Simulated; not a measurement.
# C3H6B2: a spread of methods and bases

Aim: run C3H6B2 under a spread of inputs, and see what each costs and gives.

Program: an electronic-structure code, Gaussian basis. Level of theory: the settings change from run to run. These are calculated values, not measurements.

## (1) The molecule

An earlier PBE0-D4 in a triple-zeta def2 set relaxation fixed the geometry.

11 atoms, charge 0, spin multiplicity 1.

Atoms are counted from 1 here; the program's logs count them from 0.

Bond lengths: B1–C2 1.545 Å, B1–H6 1.196 Å, B1–H7 1.196 Å, C2–B3 1.545 Å, C2–C4 1.325 Å, B3–H8 1.196 Å, B3–H9 1.196 Å, C4–C5 1.293 Å, C5–H10 1.084 Å, C5–H11 1.084 Å. Angles: C2–B1–H6 119.6°, C2–B1–H7 120.4°, H6–B1–H7 120.0°, B1–C2–B3 125.1°, B1–C2–C4 117.4°, B3–C2–C4 117.4°, C2–B3–H8 120.4°, C2–B3–H9 119.6°, H8–B3–H9 120.0°, C2–C4–C5 180.0°, C4–C5–H10 120.8°, C4–C5–H11 120.8°, H10–C5–H11 118.5°.

Coordinates:

```xyz
11

B    -1.7234    0.3645    0.3055
C    -0.2130    0.0506    0.3860
B     0.5978   -0.0876    1.6936
C     0.4381   -0.1136   -0.7561
C     1.0734   -0.2749   -1.8707
H    -2.3503    0.5171    1.3126
H    -2.2664    0.4557   -0.7564
H     1.7688   -0.3295    1.6566
H     0.0486    0.0488    2.7473
H     1.1547   -1.2558   -2.3258
H     1.5371    0.5675   -2.3720
```

## (2) BHLYP/def2-TZVPD

This run has a grid of angular degree 47, relativity set to none.

The input, in.yaml:

```yaml
crystal:
  periodic: [false, false, false]
  atoms:
    - {symbol: B, position_ang: [-1.723354, 0.364501, 0.305539]}
    - {symbol: C, position_ang: [-0.212972, 0.050649, 0.386027]}
    - {symbol: B, position_ang: [0.597788, -0.087592, 1.693617]}
    - {symbol: C, position_ang: [0.438104, -0.113557, -0.756057]}
    - {symbol: C, position_ang: [1.073361, -0.274878, -1.870669]}
    - {symbol: H, position_ang: [-2.350342, 0.517062, 1.312560]}
    - {symbol: H, position_ang: [-2.266440, 0.455682, -0.756437]}
    - {symbol: H, position_ang: [1.768755, -0.329456, 1.656557]}
    - {symbol: H, position_ang: [0.048617, 0.048785, 2.747322]}
    - {symbol: H, position_ang: [1.154727, -1.255811, -2.325775]}
    - {symbol: H, position_ang: [1.537055, 0.567515, -2.371985]}
basis:
  gaussian: {orbitals: def2-TZVPD, final_grid: {core_spheres: 20, valence_spheres: 16, degree: 47}}
hamiltonian: {xc: {name: BHLYP}, pseudopotentials: {relativity: none}}
output: {forces: true}
```

Run with:

```console
> dft run in.yaml --threads 2 --pin off --events-out ev --progress --plain --max-ram 4352MiB
```

What it wrote (excerpt; [...] marks lines left out):

```text
Functional definition: BHLYP
  name "BHLYP"
  cite "Becke, J. Chem. Phys. 98, 1372 (1993) doi:10.1063/1.464304"
  cite "Becke, Phys. Rev. A 38, 3098 (1988) doi:10.1103/PhysRevA.38.3098"
  cite "Lee, Yang & Parr, Phys. Rev. B 37, 785 (1988) doi:10.1103/PhysRevB.37.785"
[...]
1407 factors; their error is unknown
[...]
mean field -4557.75353637 eV, -167.4943531051 hartree, gradient 1.2e-5 eV, S^2 0.000000; 0 other end points of the search recorded, 0 dependent functions left out
[...]
reference -4557.75375196 eV, -167.4943610282 hartree; 17, 17 occupied and 222, 222 virtual orbitals, 1407 factors
Total energy: -4557.75375196 eV, -167.4943610282 hartree
Atom 0 at    -1.723354     0.364501     0.305539 Å, force    -0.126919     0.027483     0.002038 eV/Å
Atom 1 at    -0.212972     0.050649     0.386027 Å, force     0.195555    -0.048824    -0.342534 eV/Å
Atom 2 at     0.597788    -0.087592     1.693617 Å, force     0.060286    -0.009293     0.114433 eV/Å
Atom 3 at     0.438104    -0.113557    -0.756057 Å, force     0.014203    -0.005124    -0.025674 eV/Å
Atom 4 at     1.073361    -0.274878    -1.870669 Å, force    -0.075114     0.019576     0.131816 eV/Å
Atom 5 at    -2.350342     0.517062     1.312560 Å, force     0.116604    -0.029410    -0.229719 eV/Å
Atom 6 at    -2.266440     0.455682    -0.756437 Å, force     0.105473    -0.017803     0.240753 eV/Å
Atom 7 at     1.768755    -0.329456     1.656557 Å, force    -0.256943     0.052557     0.024138 eV/Å
Atom 8 at     0.048617     0.048785     2.747322 Å, force     0.138569    -0.033076    -0.216670 eV/Å
Atom 9 at     1.154727    -1.255811    -2.325775 Å, force    -0.030295     0.286721     0.143863 eV/Å
Atom 10 at     1.537055     0.567515    -2.371985 Å, force    -0.141418    -0.242807     0.157558 eV/Å
Dipole moment:     0.181402    -0.045914    -0.318241 e Å
```

Wall time 9 s (2 threads of Arm Neoverse V2, shared host); peak memory 0.65 GiB.

Largest force 0.397 eV/Å, dipole 1.77 D.

## (3) r2SCAN0/aug-cc-pVDZ

in.yaml: that of step 2 with these lines changed.

```diff
@@ -15,4 +15,4 @@
 basis:
-  gaussian: {orbitals: def2-TZVPD, final_grid: {core_spheres: 20, valence_spheres: 16, degree: 47}}
-hamiltonian: {xc: {name: BHLYP}, pseudopotentials: {relativity: none}}
+  gaussian: {orbitals: aug-cc-pVDZ}
+hamiltonian: {xc: {name: r2SCAN0}}
 output: {forces: true}
```

Same command.

What it wrote (excerpt; [...] marks lines left out):

```text
Functional definition: r2SCAN0
  name "r2SCAN0"
  cite "Bursch, Neugebauer, Ehlert & Grimme, J. Chem. Phys. 156, 134105 (2022) doi:10.1063/5.0086040"
  cite "Furness, Kaplan, Ning, Perdew & Sun, J. Phys. Chem. Lett. 11, 8208 (2020) doi:10.1021/acs.jpclett.0c02405"
  cite "Furness, Kaplan, Ning, Perdew & Sun, J. Phys. Chem. Lett. 11, 9248 (2020) doi:10.1021/acs.jpclett.0c03077"
  parent r2scan
[...]
1464 factors; their error is unknown
[...]
mean field -4555.64740902 eV, -167.4169543526 hartree, gradient 7.2e-6 eV, S^2 0.000000; 0 other end points of the search recorded, 0 dependent functions left out
[...]
reference -4555.64743971 eV, -167.4169554805 hartree; 17, 17 occupied and 152, 152 virtual orbitals, 1464 factors
Total energy: -4555.64743971 eV, -167.4169554805 hartree
Atom 0 at    -1.723354     0.364501     0.305539 Å, force    -0.023791     0.005307    -0.017508 eV/Å
Atom 1 at    -0.212972     0.050649     0.386027 Å, force    -0.158111     0.040395     0.277797 eV/Å
Atom 2 at     0.597788    -0.087592     1.693617 Å, force     0.026243    -0.004651     0.012826 eV/Å
Atom 3 at     0.438104    -0.113557    -0.756057 Å, force    -0.037562     0.009215     0.065499 eV/Å
Atom 4 at     1.073361    -0.274878    -1.870669 Å, force     0.199612    -0.050456    -0.350276 eV/Å
Atom 5 at    -2.350342     0.517062     1.312560 Å, force    -0.036726     0.009088     0.074383 eV/Å
Atom 6 at    -2.266440     0.455682    -0.756437 Å, force    -0.025414     0.003130    -0.067800 eV/Å
Atom 7 at     1.768755    -0.329456     1.656557 Å, force     0.070078    -0.015481    -0.010620 eV/Å
Atom 8 at     0.048617     0.048785     2.747322 Å, force    -0.044992     0.010997     0.069398 eV/Å
Atom 9 at     1.154727    -1.255811    -2.325775 Å, force     0.001736    -0.068907    -0.025343 eV/Å
Atom 10 at     1.537055     0.567515    -2.371985 Å, force     0.028927     0.061363    -0.028357 eV/Å
Dipole moment:     0.187923    -0.047571    -0.329685 e Å
```

Run time: 6.5 s. Hardware: 2 threads of Arm Neoverse V2, shared host; peak memory 0.44 GiB.

Largest force 0.406 eV/Å, dipole 1.84 D.

## (4) SVWN5/def2-SVPD

Options: a grid of angular degree 47, the search for lower states set to full.

in.yaml: that of step 3 with these lines changed.

```diff
@@ -15,4 +15,4 @@
 basis:
-  gaussian: {orbitals: aug-cc-pVDZ}
-hamiltonian: {xc: {name: r2SCAN0}}
-output: {forces: true}
+  gaussian: {orbitals: def2-SVPD, final_grid: {core_spheres: 20, valence_spheres: 16, degree: 47}}
+hamiltonian: {xc: {name: SVWN5}}
+scf: {lower_state_search: full}
```

Launched as before.

What it wrote:

```text
Functional definition: SVWN5
  name "SVWN5"
  cite "Dirac, Proc. Camb. Phil. Soc. 26, 376 (1930) doi:10.1017/S0305004100016108"
  cite "Slater, Phys. Rev. 81, 385 (1951) doi:10.1103/PhysRev.81.385"
  cite "Vosko, Wilk & Nusair, Can. J. Phys. 58, 1200 (1980) doi:10.1139/p80-159"
  exchange = slater_x
  correlation = vwn5_c
1209 factors; their error is unknown
mean field evaluation 1: about -4500.7275 eV, gradient 5.6e1 eV
mean field evaluation 2: about -4494.3120 eV, gradient 7.2e1 eV
mean field evaluation 4: about -4509.3375 eV, gradient 9.3e0 eV
mean field evaluation 8: about -4509.5781 eV, gradient 1.8e-1 eV
mean field evaluation 16: about -4509.5330 eV, gradient 2.5e-5 eV
mean field -4509.53300896 eV, -165.7222814082 hartree, gradient 2.5e-5 eV, S^2 0.000000; 0 other end points of the search recorded, 0 dependent functions left out
reference -4509.53305491 eV, -165.7222830965 hartree; 17, 17 occupied and 131, 131 virtual orbitals, 1209 factors
Total energy: -4509.53305491 eV, -165.7222830965 hartree
```

Wall time 1.6 s (2 threads of Arm Neoverse V2, shared host).

## (5) wB97X-V/x2c-TZVPPall

This run has finite nuclei, high accuracy.

in.yaml: that of step 4 with these lines changed.

```diff
@@ -15,4 +15,5 @@
 basis:
-  gaussian: {orbitals: def2-SVPD, final_grid: {core_spheres: 20, valence_spheres: 16, degree: 47}}
-hamiltonian: {xc: {name: SVWN5}}
-scf: {lower_state_search: full}
+  gaussian: {orbitals: x2c-TZVPPall, nuclear_model: gaussian}
+hamiltonian: {xc: {name: wB97X-V}}
+accuracy: high
+output: {forces: true}
```

The command is unchanged.

What it wrote (excerpt; [...] marks lines left out):

```text
Functional definition: wB97X-V
  name "wB97X-V"
  cite "Mardirossian & Head-Gordon, Phys. Chem. Chem. Phys. 16, 9904 (2014) doi:10.1039/C3CP54374A"
  cite "Becke, J. Chem. Phys. 107, 8554 (1997) doi:10.1063/1.475007"
  cite "Vydrov & Van Voorhis, J. Chem. Phys. 133, 244103 (2010) doi:10.1063/1.3521275"
[...]
      + integral(e_c_pw_opposite_spin*poly(b97_u_opposite, cos0, cos1)) + vv10(b, c)
4174 factors; integrals over basis functions are off by at most 2.3e-8 eV
543 factors; integrals over basis functions are off by at most 2.2e-9 eV
[...]
mean field -4560.63054640 eV, -167.6000812739 hartree, gradient 5.8e-8 eV, S^2 0.000000; 0 other end points of the search recorded, 0 dependent functions left out
[...]
reference -4560.63054617 eV, -167.6000812653 hartree; 17, 17 occupied and 222, 222 virtual orbitals, 4174 factors
Total energy: -4560.63054617 eV, -167.6000812653 hartree
[...]
Atom 1 at    -0.212972     0.050649     0.386027 Å, force     0.007702    -0.001184    -0.012968 eV/Å
Atom 2 at     0.597788    -0.087592     1.693617 Å, force     0.068328    -0.011537     0.096360 eV/Å
Atom 3 at     0.438104    -0.113557    -0.756057 Å, force    -0.057967     0.013681     0.101099 eV/Å
Atom 4 at     1.073361    -0.274878    -1.870669 Å, force     0.138921    -0.034784    -0.243716 eV/Å
Atom 5 at    -2.350342     0.517062     1.312560 Å, force    -0.021164     0.004437     0.007425 eV/Å
Atom 6 at    -2.266440     0.455682    -0.756437 Å, force    -0.013714     0.001767    -0.015183 eV/Å
Atom 7 at     1.768755    -0.329456     1.656557 Å, force     0.019531    -0.004741     0.004774 eV/Å
Atom 8 at     0.048617     0.048785     2.747322 Å, force     0.004374    -0.000177     0.022644 eV/Å
Atom 9 at     1.154727    -1.255811    -2.325775 Å, force    -0.016062    -0.000095     0.026766 eV/Å
Atom 10 at     1.537055     0.567515    -2.371985 Å, force    -0.014409     0.008106     0.026815 eV/Å
Dipole moment:     0.184371    -0.046669    -0.323454 e Å
```

It took 66 s on 2 threads of Arm Neoverse V2, shared host; peak memory 1.9 GiB.

Largest force 0.283 eV/Å, dipole 1.80 D.

## (6) B97/def2-mTZVPP

This run has a grid of angular degree 11, the search for lower states set to light.

in.yaml: that of step 5 with these lines changed.

```diff
@@ -15,5 +15,5 @@
 basis:
-  gaussian: {orbitals: x2c-TZVPPall, nuclear_model: gaussian}
-hamiltonian: {xc: {name: wB97X-V}}
-accuracy: high
+  gaussian: {orbitals: def2-mTZVPP, final_grid: {core_spheres: 5, valence_spheres: 4, degree: 11}}
+hamiltonian: {xc: {name: B97}}
+scf: {lower_state_search: light}
 output: {forces: true}
```

Launched as before.

What it wrote (excerpt; [...] marks lines left out):

```text
Functional definition: B97
  name "B97"
  cite "Becke, J. Chem. Phys. 107, 8554 (1997) doi:10.1063/1.475007"
[...]
      + integral(e_c_pw_opposite_spin*poly(b97_u_opposite, cos0, cos1, cos2))
1166 factors; integrals over basis functions are off by at most 1.2e-3 eV
[...]
mean field -4558.87611957 eV, -167.5356072768 hartree, gradient 2.6e-5 eV, S^2 0.000000; 0 other end points of the search recorded, 0 dependent functions left out
[...]
reference -4558.87614734 eV, -167.5356082976 hartree; 17, 17 occupied and 108, 108 virtual orbitals, 1166 factors
Total energy: -4558.87614734 eV, -167.5356082976 hartree
Atom 0 at    -1.723354     0.364501     0.305539 Å, force    -0.214527     0.046355    -0.004338 eV/Å
Atom 1 at    -0.212972     0.050649     0.386027 Å, force    -0.024571     0.007184     0.043624 eV/Å
Atom 2 at     0.597788    -0.087592     1.693617 Å, force     0.109108    -0.016804     0.189705 eV/Å
Atom 3 at     0.438104    -0.113557    -0.756057 Å, force    -0.031136     0.006390     0.053876 eV/Å
Atom 4 at     1.073361    -0.274878    -1.870669 Å, force     0.152063    -0.039671    -0.267315 eV/Å
Atom 5 at    -2.350342     0.517062     1.312560 Å, force    -0.025918     0.004038    -0.036204 eV/Å
Atom 6 at    -2.266440     0.455682    -0.756437 Å, force     0.002482     0.000111     0.056733 eV/Å
Atom 7 at     1.768755    -0.329456     1.656557 Å, force    -0.049636     0.010219     0.025651 eV/Å
Atom 8 at     0.048617     0.048785     2.747322 Å, force     0.043670    -0.009281     0.005359 eV/Å
Atom 9 at     1.154727    -1.255811    -2.325775 Å, force     0.006007    -0.068846    -0.032546 eV/Å
Atom 10 at     1.537055     0.567515    -2.371985 Å, force     0.032459     0.060304    -0.034544 eV/Å
Dipole moment:     0.191168    -0.048393    -0.335373 e Å
```

It took 1.6 s on 2 threads of Arm Neoverse V2, shared host.

Largest force 0.310 eV/Å, dipole 1.87 D.

## (7) HSE06/aug-cc-pVTZ

This run has D4 dispersion, the search for lower states set to full.

in.yaml: that of step 6 with these lines changed.

```diff
@@ -15,5 +15,4 @@
 basis:
-  gaussian: {orbitals: def2-mTZVPP, final_grid: {core_spheres: 5, valence_spheres: 4, degree: 11}}
-hamiltonian: {xc: {name: B97}}
-scf: {lower_state_search: light}
-output: {forces: true}
+  gaussian: {orbitals: aug-cc-pVTZ}
+hamiltonian: {xc: {name: HSE06}, dispersion: d4}
+scf: {lower_state_search: full}
```

Same command.

What it wrote (excerpt; [...] marks lines left out):

```text
Functional definition: HSE06
  name "HSE06"
  cite "Heyd, Scuseria & Ernzerhof, J. Chem. Phys. 118, 8207 (2003) doi:10.1063/1.1564060"
  cite "Krukau, Vydrov, Izmaylov & Scuseria, J. Chem. Phys. 125, 224106 (2006) doi:10.1063/1.2404663"
  cite "Heyd & Scuseria, J. Chem. Phys. 120, 7274 (2004) doi:10.1063/1.1668634"
  cite "Ernzerhof & Perdew, J. Chem. Phys. 109, 3313 (1998) doi:10.1063/1.476928"
  cite "Perdew, Burke & Ernzerhof, Phys. Rev. Lett. 77, 3865 (1996) doi:10.1103/PhysRevLett.77.3865"
  parent pbe
[...]
  # The whole range is PBE's own exchange, as in plane waves. The composition of these papers is wPBEh.
[...]
1445 factors; their error is unknown
173 factors; integrals over basis functions are off by at most 2.2e-6 eV
[...]
mean field -4553.80407222 eV, -167.3492129747 hartree, gradient 2.7e-5 eV, S^2 0.000000; 0 other end points of the search recorded, 0 dependent functions left out
reference -4553.80413970 eV, -167.3492154546 hartree; 17, 17 occupied and 351, 351 virtual orbitals, 1445 factors
Total energy: -4553.96185656 eV, -167.3550114423 hartree
```

Run time: 8.5 s. Hardware: 2 threads of Arm Neoverse V2, shared host; peak memory 0.89 GiB.

## (8) r2SCAN/6-31G*

Set apart from the defaults: the search for lower states set to off.

in.yaml: that of step 7 with these lines changed.

```diff
@@ -15,4 +15,4 @@
 basis:
-  gaussian: {orbitals: aug-cc-pVTZ}
-hamiltonian: {xc: {name: HSE06}, dispersion: d4}
-scf: {lower_state_search: full}
+  gaussian: {orbitals: "6-31G*"}
+hamiltonian: {xc: {name: r2SCAN}}
+scf: {lower_state_search: off}
```

Launched as before.

What it wrote (excerpt; [...] marks lines left out):

```text
Functional definition: r2SCAN
  name "r2SCAN"
  cite "Furness, Kaplan, Ning, Perdew & Sun, J. Phys. Chem. Lett. 11, 8208 (2020) doi:10.1021/acs.jpclett.0c02405"
  cite "Furness, Kaplan, Ning, Perdew & Sun, J. Phys. Chem. Lett. 11, 9248 (2020) doi:10.1021/acs.jpclett.0c03077"
  parent r2scan
[...]
1039 factors; their error is unknown
[...]
mean field -4555.49144339 eV, -167.4112227215 hartree, gradient 2.7e-6 eV, S^2 0.000000; 0 other end points of the search recorded, 0 dependent functions left out
reference -4555.49145102 eV, -167.4112230020 hartree; 17, 17 occupied and 70, 70 virtual orbitals, 1039 factors
Total energy: -4555.49145102 eV, -167.4112230020 hartree
Checks for a lower state left out: stability, starts, cluster_reference, orbital_swaps, neighbouring_geometries, increment
```

It took 1.2 s on 2 threads of Arm Neoverse V2, shared host.

## (9) BLYP/6-31++G**

Options: density fitting with cc-pVTZ-jkfit, a point charge of 2.00 e beside it, D3(BJ) with three-body dispersion, the search for lower states set to light.

in.yaml: that of step 8 with these lines changed.

```diff
@@ -15,4 +15,5 @@
 basis:
-  gaussian: {orbitals: "6-31G*"}
-hamiltonian: {xc: {name: r2SCAN}}
-scf: {lower_state_search: off}
+  gaussian: {orbitals: "6-31++G**", fitting: {mean_field: cc-pVTZ-jkfit}, point_charges: [{charge: 2.00, position_ang: [5.855, -0.564, 0.573]}]}
+hamiltonian: {xc: {name: BLYP}, dispersion: d3bjatm}
+scf: {lower_state_search: light}
+output: {forces: true}
```

Same command.

What it wrote (excerpt; [...] marks lines left out):

```text
Functional definition: BLYP
  name "BLYP"
  cite "Becke, Phys. Rev. A 38, 3098 (1988) doi:10.1103/PhysRevA.38.3098"
  cite "Lee, Yang & Parr, Phys. Rev. B 37, 785 (1988) doi:10.1103/PhysRevB.37.785"
[...]
575 factors; integrals over basis functions are off by at most 1.8e-1 eV
[...]
mean field -4557.15968307 eV, -167.4725293992 hartree, gradient 8.0e-5 eV, S^2 0.000000; 0 other end points of the search recorded, 0 dependent functions left out
[...]
reference -4557.16018292 eV, -167.4725477682 hartree; 17, 17 occupied and 114, 114 virtual orbitals, 575 factors
Total energy: -4557.60369325 eV, -167.4888464722 hartree
Atom 0 at    -1.723354     0.364501     0.305539 Å, force    -0.982011     0.192514     0.052960 eV/Å
Atom 1 at    -0.212972     0.050649     0.386027 Å, force     0.556831    -0.097196     0.366115 eV/Å
Atom 2 at     0.597788    -0.087592     1.693617 Å, force    -0.862888     0.132961     0.293820 eV/Å
Atom 3 at     0.438104    -0.113557    -0.756057 Å, force    -0.326876     0.096650     0.726631 eV/Å
Atom 4 at     1.073361    -0.274878    -1.870669 Å, force     0.952301    -0.204642    -0.799391 eV/Å
Atom 5 at    -2.350342     0.517062     1.312560 Å, force     0.055498    -0.007371     0.021991 eV/Å
Atom 6 at    -2.266440     0.455682    -0.756437 Å, force     0.072115    -0.011388    -0.009138 eV/Å
Atom 7 at     1.768755    -0.329456     1.656557 Å, force     0.796037    -0.068666    -0.154011 eV/Å
Atom 8 at     0.048617     0.048785     2.747322 Å, force     0.180355    -0.033121     0.048296 eV/Å
Atom 9 at     1.154727    -1.255811    -2.325775 Å, force    -0.078338    -0.283820    -0.286580 eV/Å
Atom 10 at     1.537055     0.567515    -2.371985 Å, force     0.001966     0.280707    -0.326938 eV/Å
Dipole moment:    -0.509912     0.056367    -0.356249 e Å
```

Run time: 1.9 s. Hardware: 2 threads of Arm Neoverse V2, shared host.

Largest force 1.260 eV/Å, dipole 3.00 D.

## (10) PBE0/def2-TZVP

Set apart from the defaults: coordinates scaled by 0.96, finite nuclei, the search for lower states set to off.

The input, in.yaml:

```yaml
crystal:
  periodic: [false, false, false]
  atoms:
    - {symbol: B, position_ang: [-1.654420, 0.349921, 0.293318]}
    - {symbol: C, position_ang: [-0.204453, 0.048623, 0.370586]}
    - {symbol: B, position_ang: [0.573877, -0.084088, 1.625872]}
    - {symbol: C, position_ang: [0.420580, -0.109015, -0.725814]}
    - {symbol: C, position_ang: [1.030426, -0.263883, -1.795842]}
    - {symbol: H, position_ang: [-2.256328, 0.496380, 1.260057]}
    - {symbol: H, position_ang: [-2.175783, 0.437455, -0.726179]}
    - {symbol: H, position_ang: [1.698005, -0.316277, 1.590295]}
    - {symbol: H, position_ang: [0.046672, 0.046833, 2.637430]}
    - {symbol: H, position_ang: [1.108538, -1.205579, -2.232744]}
    - {symbol: H, position_ang: [1.475573, 0.544814, -2.277105]}
basis:
  gaussian: {orbitals: def2-TZVP, nuclear_model: gaussian}
hamiltonian: {xc: {name: PBE0}}
scf: {lower_state_search: off}
```

Launched as before.

What it wrote (excerpt; [...] marks lines left out):

```text
Functional definition: PBE0
  name "PBE0"
  cite "Adamo & Barone, J. Chem. Phys. 110, 6158 (1999) doi:10.1063/1.478522"
  cite "Perdew, Burke & Ernzerhof, Phys. Rev. Lett. 77, 3865 (1996) doi:10.1103/PhysRevLett.77.3865"
  parent pbe
[...]
1142 factors; their error is unknown
[...]
mean field -4553.62015499 eV, -167.3424541413 hartree, gradient 1.7e-6 eV, S^2 0.000000; 0 other end points of the search recorded, 0 dependent functions left out
reference -4553.62019051 eV, -167.3424554465 hartree; 17, 17 occupied and 174, 174 virtual orbitals, 1142 factors
Total energy: -4553.62019051 eV, -167.3424554465 hartree
Checks for a lower state left out: stability, starts, cluster_reference, orbital_swaps, neighbouring_geometries, increment
```

Run time: 1.4 s. Hardware: 2 threads of Arm Neoverse V2, shared host; peak memory 0.28 GiB.

## (11) All runs side by side

```tsv
level	charge	multiplicity	geometry	functions	energy (eV)	time
BHLYP/def2-TZVPD	0	1	relaxed	239	-4557.754	9 s
r2SCAN0/aug-cc-pVDZ	0	1	relaxed	169	-4555.647	6.5 s
SVWN5/def2-SVPD	0	1	relaxed	148	-4509.533	1.6 s
wB97X-V/x2c-TZVPPall	0	1	relaxed	239	-4560.631	66 s
B97/def2-mTZVPP	0	1	relaxed	125	-4558.876	1.6 s
HSE06/aug-cc-pVTZ	0	1	relaxed	368	-4553.962	8.5 s
r2SCAN/6-31G*	0	1	relaxed	87	-4555.491	1.2 s
BLYP/6-31++G**	0	1	relaxed, point charge	131	-4557.604	1.9 s
PBE0/def2-TZVP	0	1	scaled	191	-4553.620	1.4 s
```

## (12) Outcome

| quantity | value |
| --- | --- |
| runs | 9 |
| quickest | r2SCAN/6-31G*, 1.2 s |
| slowest | wB97X-V/x2c-TZVPPall, 66 s |
| spread of total energies, same state and geometry | 51.1 eV |
| dipole, same state and geometry | 1.77 to 1.87 D |

**Reading.** wB97X-V/x2c-TZVPPall took 55 times as long as r2SCAN/6-31G*. The jobs differ in tasks and options as well as level. Total energies at one charge and spin differ by 51 eV between levels, so only differences within one level mean anything. At the PBE0-D4/def2-TZVP geometry and in the same state, runs without warnings or point charges leave forces up to 0.41 eV/Å (r2SCAN0/aug-cc-pVDZ). At that geometry and state the dipole changes by 5 % between the lowest and highest value.
